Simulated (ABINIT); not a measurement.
A calculation with ABINIT 10.8.3 (patched build) of SiF4 (ASE script, Cartesian positions):

Contents of run.py:

```python
import json, os
import numpy as np
from ase.units import GPa
from ase.calculators.abinit import Abinit, AbinitProfile
from ase.io import read

atoms = read('SiF4.xyz')

profile = AbinitProfile(command='mpirun --bind-to none -np 4 abinit', pp_paths=[os.path.abspath('pseudos')])
params = dict(
    pps='pawxml', xc='PBE',
    chksymtnons=0,
    tolsym=1e-06,
    ecut=625.8619,
    pawecutdg=1224.5124,
    pawxcdev=0,
    pawovlp=30,
    kptopt=1,
    ngkpt=[7, 7, 7],
    nshiftk=1,
    shiftk=[0.0, 0.0, 0.0],
    ixc=11,
    nband=20,
    occopt=3,
    tsmear=0.05,
    nstep=100,
    tolvrs=1e-09,
    prtwf=0,
    prtden=0,
)

atoms.calc = Abinit(profile=profile, directory='run', **params)
energy = atoms.get_potential_energy()
forces = atoms.get_forces()
stress = atoms.get_stress()
print(f'energy {energy:.6f} eV')
print('forces (eV/A)')
print(np.round(forces, 5))
print('stress (GPa, Voigt, tension positive)', np.round(stress / GPa, 4))
json.dump(dict(energy=energy, forces=forces.tolist(), stress=stress.tolist(), cell=atoms.cell.tolist(), frac=atoms.get_scaled_positions(wrap=False).tolist()), open('results.json', 'w'))
```

The input SiF4.xyz:

```xyz
5
Lattice="-2.6752555000 2.6703588900 2.7187645600 2.7023712800 -2.6554474000 2.7309688500 2.6780091300 2.6582010300 -2.7038530800" Properties=species:S:1:pos:R:3 pbc="T T T"
Si     2.5893277283      2.6375050588     -2.5793742988
F      0.9249610347      0.8395136182      0.9362445461
F      3.6254362386      1.7298929592      1.7841112346
F      1.5823868330      1.8204496892      3.5850145791
F      2.0685183954     -1.6783826553      1.7928803690
```

Potentials or basis: JTH PAW PBE v2.0.

The run is started by

```console
$ python run.py
```

**Question.** Write the same calculation in another form: native input, structure from a POSCAR.

**Answer.** As run:

Contents of run.abi:

```
# Pseudopotentials
pp_dirpath "./"
pseudos "Si.GGA_PBE-JTH.xml, F.GGA_PBE-JTH.xml"

# Structure
structure "poscar:POSCAR"
natom 5
chkprim 0
chksymtnons 0
tolsym 1.0e-6

# Plane-wave basis
ecut 23.0
pawecutdg 45.0
pawxcdev 0
pawovlp 30

# k points
kptopt 1
ngkpt 7 7 7
nshiftk 1
shiftk 0.0 0.0 0.0

# Exchange and correlation
ixc 11

# Bands and occupations
nband 20
occopt 3
tsmear 0.05 eV

# SCF cycle
nstep 100
tolvrs 1.0e-9

# Output
iomode 3
prtwf 0
prtden 0
prteig 0
prtebands 0
enunit 2
```

Contents of POSCAR:

```
SiF4
1.0
   -2.6752555000      2.6703588900      2.7187645600
    2.7023712800     -2.6554474000      2.7309688500
    2.6780091300      2.6582010300     -2.7038530800
Si F
1 4
Direct
    0.0189950400      0.0063386800      0.9794644900  Si
    0.3275004400      0.3414901400      0.3279582700  F
    0.6465411500      0.9951784100      0.9954250800  F
    0.9951132800      0.9460835900      0.6302816400  F
    0.0118500900      0.7109091800      0.0668705200  F
```

Potentials or basis: JTH PAW PBE v2.0.

The run is started by

```sh
$ mpirun --bind-to none -np 4 abinit run.abi > log 2>&1
```

Both were run:

|  | ASE script, Cartesian positions | native input, structure from a POSCAR |
| --- | --- | --- |
| Pressure | 1.1 GPa | 1.1 GPa |
| Largest force | 5.592 eV/Å | 5.592 eV/Å |
| Band gap on the k mesh | 6.72 eV, indirect (least direct gap 6.95 eV) | 6.72 eV, indirect (least direct gap 6.95 eV) |

Keys that steer only the numerical path or the files written may differ.

Caveat: an odd mesh through Γ misses points on the zone boundary, where band edges often lie; forces of over 1 eV/Å show positions far from the minimum, so gaps and moduli don't describe the material at rest; the atomic spheres overlap.

Timing: two timed runs behind this (PBE single point; inputs of 5 atoms) took 1.9 min of wall time each, on 4 MPI ranks of Arm Neoverse V1. The hosts were shared, so the times are rough.
